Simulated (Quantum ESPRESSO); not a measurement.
## Si in Quantum ESPRESSO: the effect of functional

The system is Si.

```
Si
1.0
     3.83132    0.00000    0.00000
    -1.91566    3.31802    0.00000
     0.00000    0.00000    6.33262
Si
4
Direct
  0.66667 0.33333 0.93699
  0.33333 0.66667 0.43699
  0.66667 0.33333 0.56301
  0.33333 0.66667 0.06301
```

This isn't the form of Si at room conditions, which is diamond.

Alike in all runs:

```yaml
Program: Quantum ESPRESSO 7.5
Task: phonon dispersion
Cutoff: 612 eV
Density_cutoff: 4898 eV
k_mesh: 4 × 4 × 2, shifted
Occupations: fermi-dirac, width 0.05 eV
Spin: no spin polarisation
```

Each run relaxes the cell or the atoms first.

Problem. One run gave: relaxed volume 20.51 Å³/atom; highest phonon frequency 503 cm⁻¹. Which functional did it use?
A. LDA
B. PBE
C. PBEsol

Solution. B.

| functional | potentials or basis | relaxed volume (Å³/atom) | highest phonon frequency (cm⁻¹) |
| --- | --- | --- | --- |
| LDA | GBRV 1.5 LDA | 19.75 | 513 |
| PBE | GBRV 1.5 PBE | 20.51 | 503 |
| PBEsol | GBRV 1.5 PBEsol | 20.10 | 509 |

Caveats: all runs use coarse meshes.

Cost: 3 timed runs behind this needed 12 to 14 min of wall time each, on one thread of Arm Neoverse V1. The hosts were shared, so the times are rough.
